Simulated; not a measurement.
# CdS: short molecular dynamics

Aim: for CdS, run short molecular dynamics at set temperatures.

Program: an electronic-structure code. Level of theory: DFT PBE, scalar-relativistic, plane waves, PAW. These are calculated values, not measurements.

## Step 1: The system as given

The structure is hexagonal, space group P6_3mc (No. 186). Conventional cell: a = 4.135 Å, b = 4.135 Å, c = 6.749 Å, α = 90.00°, β = 90.00°, γ = 120.00°. Around Cd (site symmetry 3m) lie 4 S at 2.51 to 2.60 Å. S (site symmetry 3m) is surrounded by 4 Cd at 2.51 to 2.60 Å.

Coordinates:

```
CELL_PARAMETERS angstrom
-2.06740 -3.58084 -6.74900
-2.06740 -3.58084 6.74900
-4.13480 7.16168 0.00000
ATOMIC_POSITIONS crystal
Cd 0.33333 0.33333 0.16667
Cd 0.33333 0.33333 0.66667
Cd 0.83333 0.83333 0.16667
Cd 0.83333 0.83333 0.66667
Cd 0.91667 0.41667 0.83333
Cd 0.91667 0.41667 0.33333
Cd 0.41667 0.91667 0.83333
Cd 0.41667 0.91667 0.33333
S 0.14083 0.52583 0.16667
S 0.14083 0.52583 0.66667
S 0.64083 0.02583 0.16667
S 0.64083 0.02583 0.66667
S 0.72417 0.60917 0.83333
S 0.72417 0.60917 0.33333
S 0.22417 0.10917 0.83333
S 0.22417 0.10917 0.33333
```

The cell is taken as given, not relaxed at this level.

## Step 2: The perfect supercell on the trajectory's mesh

input.yaml

```yaml
crystal:
  lattice:
    - [-2.0673996017, -3.5808411497, -6.749]
    - [-2.0673996017, -3.5808411497, 6.749]
    - [-4.1347992034, 7.1616822994, 0.0]
  atoms:
    - { symbol: Cd, position: [0.3333333333, 0.3333333333, 0.1666666667] }
    - { symbol: Cd, position: [0.3333333333, 0.3333333333, 0.6666666667] }
    - { symbol: Cd, position: [0.8333333333, 0.8333333333, 0.1666666667] }
    - { symbol: Cd, position: [0.8333333333, 0.8333333333, 0.6666666667] }
    - { symbol: Cd, position: [0.9166666667, 0.4166666667, 0.8333333333] }
    - { symbol: Cd, position: [0.9166666667, 0.4166666667, 0.3333333333] }
    - { symbol: Cd, position: [0.4166666667, 0.9166666667, 0.8333333333] }
    - { symbol: Cd, position: [0.4166666667, 0.9166666667, 0.3333333333] }
    - { symbol: S, position: [0.1408333333, 0.5258333333, 0.1666666667] }
    - { symbol: S, position: [0.1408333333, 0.5258333333, 0.6666666667] }
    - { symbol: S, position: [0.6408333333, 0.0258333333, 0.1666666667] }
    - { symbol: S, position: [0.6408333333, 0.0258333333, 0.6666666667] }
    - { symbol: S, position: [0.7241666667, 0.6091666667, 0.8333333333] }
    - { symbol: S, position: [0.7241666667, 0.6091666667, 0.3333333333] }
    - { symbol: S, position: [0.2241666667, 0.1091666667, 0.8333333333] }
    - { symbol: S, position: [0.2241666667, 0.1091666667, 0.3333333333] }
  symmetry: { detect: false }
basis:
  ecutwfc: 420
kpoints:
  mp_grid: { grid: [2, 2, 2], shift: [0.5, 0.5, 0.5] }
hamiltonian:
  xc: pbe
scf:
  occupations: { method: gaussian, width: 0.1 }
output:
  forces: true
  stress: true
  eigenvalues: true
```

On the command line:

```sh
dft run input.yaml --threads 4 --pin off --max-ram 5120MiB --backend cpu --events-out ev --progress --plain --runs-dir out
```

The log of the run, cut to the lines that bear on the results:

```text
Warning: RAYON_NUM_THREADS=4 ignored (pool sized by the plan → 4); use --threads N
[...]
Pseudopotentials: kind: paw
Pseudopotential: Cd, paw, valence charge 20, recommended cutoff 420 eV (normal), Cd.paw
Pseudopotential: S, paw, valence charge 6, recommended cutoff 420 eV (normal), S.paw
Functional definition: PBE
[...]
Crystal: 16 atoms, lattice volume = 399.704 Å³
Basis set: ecut = 420 eV, 7853 PW (Γ), exchange–correlation on 108×108×120 points (8 copies of the dense FFT grid, shifted against one another)
Bands: 125, of which v1, the nominal top of the filled ones, is band 104 counted from 1 (103 counted from 0)
Symmetry: 1 space group operations
k-points: 4 of 8 (time reversal used)
[...]
SCF iter   1: F=—  HF=-73262.517627 eV  |F-HF|=—  |Δ(HF+E_count)|=         —  Δρ=7.81e-4  dr2=3.05e-3  ethr=1.77e-3  ⟨swp⟩=6.0  Hψ=1796  notcnv=0  defer=1
[...]
SCF iter   7: F=-73262.524633 eV  HF=-73262.524633 eV  |F-HF|=1.51e-8  |Δ(HF+E_count)|=   2.68e-7  Δρ=1.21e-6  dr2=7.49e-9  ethr=4.81e-11  ⟨swp⟩=8.5  Hψ=1748  notcnv=0
[...]
SCF converged after 7 iterations
Free energy (F): -73262.524633 eV
[...]
E sigma→0 (E₀):  -73262.524633 eV
Fermi energy:    7.970492 eV
[...]
--- Forces (eV/Å), atoms counted from 1 ---
  atom   1  Cd     0.00994329    -0.00574154     0.25834201
  atom   2  Cd     0.00994341    -0.00574152     0.25834210
  atom   3  Cd     0.00994380    -0.00574090     0.25834163
  atom   4  Cd     0.00994437    -0.00574102     0.25834177
  atom   5  Cd    -0.00994419     0.00574118     0.25834177
  atom   6  Cd    -0.00994405     0.00574078     0.25834180
  atom   7  Cd    -0.00994351     0.00574081     0.25834159
  atom   8  Cd    -0.00994347     0.00574142     0.25834171
[...]
--- Stress (GPa, compression-positive) ---
        3.138608       0.129153      -0.000000
        0.129153       3.287741      -0.000000
       -0.000000      -0.000000       1.029822
  P = ⅓ Tr σ = 2.4854 GPa (24.854 kbar)
--- Band table (eV) ---
[...]
```

It took 5.2 s on 4 threads of Arm Neoverse V2, shared host; peak memory 1.1 GiB.

## Step 3: Molecular dynamics, 1200 K

20 steps of 6 fs with a Langevin thermostat and barostat, velocities drawn for 1200 K, at 1.04 times the reference volume, target pressure 0 GPa.

input.yaml, as its differences from that of step 2:

```diff
@@ -2,5 +2,5 @@
   lattice:
-    - [-2.0673996017, -3.5808411497, -6.749]
-    - [-2.0673996017, -3.5808411497, 6.749]
-    - [-4.1347992034, 7.1616822994, 0.0]
+    - [-2.0946053479, -3.6279628844, -6.8378128164]
+    - [-2.0946053479, -3.6279628844, 6.8378128164]
+    - [-4.1892106958, 7.2559257688, 0.0]
   atoms:
@@ -22,3 +22,2 @@
     - { symbol: S, position: [0.2241666667, 0.1091666667, 0.3333333333] }
-  symmetry: { detect: false }
 basis:
@@ -30,3 +29,5 @@
 scf:
-  occupations: { method: gaussian, width: 0.1 }
+  occupations: { method: fermi_dirac, width: 0.1034 }
+  lower_state_search: "off"
+  convergence: { dr2_threshold: 1.0e-07 }
 output:
@@ -34,2 +35,10 @@
   stress: true
-  eigenvalues: true
+md:
+  timestep: 6.0
+  n_steps: 20
+  ensemble: npt_langevin
+  temperature: 1200.0
+  initial_velocities: maxwell_boltzmann
+  seed: 70749
+  friction: 0.005
+  pressure: 0.0
```

On the command line:

```sh
dft run input.yaml --threads 4 --pin off --max-ram 5120MiB --backend cpu --events-out ev --progress --plain --runs-dir out
```

The log of the run, cut to the lines that bear on the results:

```text
Warning: md: disabling space-group detection — thermal motion breaks the input geometry's symmetry, so no spatial operation reduces the k-mesh or symmetrises the density; time reversal is kept, so that k and −k are solved as one point where they differ and the mesh holds both, and exact [...]
Warning: md.ensemble: scf.convergence.dr2_threshold = 1e-7 eV (the SCF's general default) is looser than the 8e-8 eV advised for a trajectory that moves its cell on the stress, at its friction, temperature and timestep (5e-9 eV for each atom of the cell: 16). What an SCF threshold leaves [...]
Warning: RAYON_NUM_THREADS=4 ignored (pool sized by the plan → 4); use --threads N
[...]
[... 4 set-up lines as earlier in the session ...]
[...]
Crystal: 16 atoms, lattice volume = 415.693 Å³
Basis set: ecut = 420 eV (smoothed over ±3.0 %; plane waves to 437.0 eV, density to 1747.9 eV), 8661 PW (Γ), exchange–correlation on 120×120×120 points (8 copies of the dense FFT grid, shifted against one another)
Bands: 125, of which v1, the nominal top of the filled ones, is band 104 counted from 1 (103 counted from 0)
[... 1 set-up line as earlier in the session ...]
k-points: 4 of 8 (time reversal used)
[...]
SCF iter   1: F=—  HF=-73262.647444 eV  |F-HF|=—  |Δ(HF+E_count)|=         —  Δρ=7.81e-4  dr2=3.65e-3  ethr=1.77e-3  ⟨swp⟩=6.0  Hψ=1783  notcnv=0  defer=1
[...]
md step     0: t =     0.00 fs  T =  1125.0 K  F+E_penalty+E_count = -73262.65331663 eV  E_kin = 2.326680 eV  conserved = -73260.95018130 eV  P_inst = 0.7705 GPa  V = 415.6925 Å³  selection 1  (7 SCF iters)
[...]
md step     1: t =     6.00 fs  T =   969.6 K  F+E_penalty+E_count = -73262.58193704 eV  E_kin = 2.005382 eV  conserved = -73260.94412946 eV  P_inst = 0.7495 GPa  V = 415.7398 Å³  selection 1  (7 SCF iters)
[...]
SCF iter   1: F=—  HF=-73262.364547 eV  |F-HF|=—  |Δ(HF+E_count)|=         —  Δρ=2.65e-3  dr2=2.06e-2  ethr=7.56e-6  ⟨swp⟩=3.0  Hψ=2444  notcnv=0
[...]
```

## Step 4: The output, continued: dynamics (npt_langevin) at 1200 K, volume x 1.04

Output, continued, cut to the lines that bear on the results:

```text
SCF iter   2: F=—  HF=-73262.360791 eV  |F-HF|=—  |Δ(HF+E_count)|=   3.76e-3  Δρ=1.40e-3  dr2=5.45e-3  ethr=7.56e-6  ⟨swp⟩=2.8  Hψ=724  notcnv=0
[...]
md step     2: t =    12.00 fs  T =   987.8 K  F+E_penalty+E_count = -73262.35980944 eV  E_kin = 2.042841 eV  conserved = -73260.94273099 eV  P_inst = 0.9624 GPa  V = 415.8888 Å³  selection 1  (7 SCF iters)
[...]
md step     6: t =    36.00 fs  T =   760.5 K  F+E_penalty+E_count = -73261.40726333 eV  E_kin = 1.572907 eV  conserved = -73260.93139427 eV  P_inst = 1.5603 GPa  V = 416.4530 Å³  selection 1  (6 SCF iters)
[...]
md step    10: t =    60.00 fs  T =  1040.0 K  F+E_penalty+E_count = -73261.48047386 eV  E_kin = 2.150931 eV  conserved = -73260.94633134 eV  P_inst = 1.0018 GPa  V = 417.5100 Å³  selection 1  (7 SCF iters)
[...]
  atom   4  Cd     0.53351906    -1.93896613     0.78316437
  atom   5  Cd     0.04133259     0.11219254    -0.04386788
  atom   6  Cd     0.07222515    -0.23601193     0.12382992
  atom   7  Cd     1.32471506    -0.93345822     0.37272335
  atom   8  Cd    -0.83760283    -0.43263750     0.36673604
[...]
--- Stress (GPa, compression-positive) ---
        1.779508      -0.243220      -0.613202
       -0.243220      -0.910794      -0.365030
       -0.613202      -0.365030      -0.592104
  P = ⅓ Tr σ = 0.0922 GPa (0.922 kbar)
--- MD trajectory: 20 steps, t = 0.0 → 120.0 fs ---
  final state: T = 614.4 K   F+E_penalty+E_count = -73260.67838304 eV   E_kin = 1.270620 eV
  conserved energy: peak-to-peak 2.226e-2 eV (1.391e-3 eV/atom) over 120.0 fs
  cell: V = 419.9427 Å³ at the end; means of 21 rows, the approach among them: V = 417.4622 Å³, P_inst = 0.9820 GPa
  mean static stress (GPa): xx 0.3120  yy 0.5301  zz 0.8033  yz -0.0988  xz -0.1155  xy -0.0094
  the result is of one more SCF, on plane waves selected at the last cell: its energy does not rank with the rows'
```

Wall time 1.9 min (4 threads of Arm Neoverse V2, shared host); peak memory 1.3 GiB.

## Step 5: The trajectory in numbers

Step by step (energy changes from step 0; pressure with its kinetic part):

```
time (fs)  T (K)  potential (meV/atom)  pressure (GPa)
      0.0   1125                   0.0             0.8
      6.0    970                   4.5             0.8
     12.0    988                  18.3             1.0
     18.0    857                  38.7             1.2
     24.0    687                  59.6             1.4
     30.0    648                  73.7             1.5
     36.0    760                  77.9             1.6
     42.0    852                  73.8             1.4
     48.0    907                  68.7             1.2
     54.0   1014                  67.8             1.1
     60.0   1040                  73.3             1.0
     66.0   1023                  84.4             1.0
     72.0    784                  96.7             0.9
     78.0    770                 105.5             1.0
     84.0    637                 110.1             0.9
     90.0    642                 111.2             0.8
     96.0    716                 112.0             0.8
    102.0    735                 115.1             0.7
    108.0    750                 119.3             0.7
    114.0    678                 121.5             0.6
    120.0    614                 123.4             0.4
```

Positions and forces at chosen times:

```xyz
16
Lattice="-2.099 -3.635 -6.851 -2.099 -3.635 6.851 -4.197 7.270 0.000" Properties=species:S:1:pos:R:3:forces:R:3 pbc="T T T" time_fs=78.0 T_K=770
Cd   -2.205   -1.172    0.026   -0.184    0.198   -0.153
Cd   -4.177    2.849    0.209    0.298   -1.238    0.261
Cd   -3.925   -4.890    0.176   -1.271    0.853   -0.747
Cd   -6.750   -1.013    0.117    1.001    0.108   -0.897
Cd   -6.109    1.042   -3.163   -0.157   -0.275   -1.276
Cd   -4.165   -2.572   -3.420    0.539    0.084    0.465
Cd   -6.176    1.129    3.158   -1.268   -0.992    0.603
Cd   -4.076   -2.284    3.524   -0.194   -0.469    0.013
S    -1.897   -1.363    2.739   -0.054    0.045   -0.841
S    -4.169    2.189    2.631    1.121    1.325   -0.217
S    -1.997   -1.282   -4.231   -0.402    0.234    0.426
S    -4.190    2.179   -4.400    0.195    0.421    0.849
S    -6.125    1.428   -0.841   -0.065   -0.767    1.296
S    -4.319   -2.310   -0.849    0.021   -0.355    0.282
S    -4.243    4.858   -1.004   -0.566    1.272   -0.451
S    -2.327    1.378   -0.825    0.986   -0.443    0.385
16
Lattice="-2.102 -3.640 -6.861 -2.102 -3.640 6.861 -4.203 7.281 0.000" Properties=species:S:1:pos:R:3:forces:R:3 pbc="T T T" time_fs=120.0 T_K=614
Cd   -2.187   -1.214    0.007   -0.743    0.748    0.131
Cd   -4.180    2.988    0.252    0.751   -0.649   -0.145
Cd   -3.861   -4.864    0.122   -1.987    1.230    0.007
Cd   -6.820   -0.747    0.098    0.534   -1.939    0.783
Cd   -6.142    0.971   -3.151    0.041    0.112   -0.044
Cd   -4.021   -2.610   -3.267    0.072   -0.236    0.124
Cd   -6.238    1.073    3.186    1.325   -0.933    0.373
Cd   -3.906   -2.366    3.580   -0.838   -0.433    0.367
S    -1.827   -1.466    2.687   -0.003    0.640   -0.482
S    -3.942    2.309    2.694   -0.768   -0.291   -0.192
S    -1.941   -1.492   -4.207   -0.920    1.284   -0.227
S    -4.160    2.025   -4.267    0.516    1.050   -0.176
S    -6.112    1.347   -0.637    1.412    0.837   -0.757
S    -4.401   -2.188   -0.787    0.353   -0.551    0.333
S    -4.349    5.137   -1.012    0.406   -0.466    0.018
S    -1.996    1.495   -0.678   -0.151   -0.404   -0.113
```

Pair distribution functions g(r) over the second half, up to half the cell's height:

```
r (Å)  Cd-S
 2.25   0.0
 2.35   2.5
 2.45   5.1
 2.55   7.3
 2.65   5.4
 2.75   2.5
 2.85   1.0
 2.95   1.1
 3.05   0.0
 3.15   0.0
```

## Step 6: Summary of results

| quantity | value |
| --- | --- |
| mean temperature, second half (1200 K run) | 763 K, spread 137 K |
| mean pressure, second half (1200 K run) | 0.8 GPa |
| mean potential energy above the perfect cell (1200 K run) | 99 meV/atom |
| mean volume, second half (1200 K run) | 26.16 Å³/atom |
| mean square move, first to last frame (1200 K run) | Cd 0.17, S 0.11 Å² |

What this shows: Over the second half of the 1200 K run the temperature averages 763 K, with a standard deviation of 137 K. The time step is on the long side for these atoms. The trajectories are far too short for converged averages.
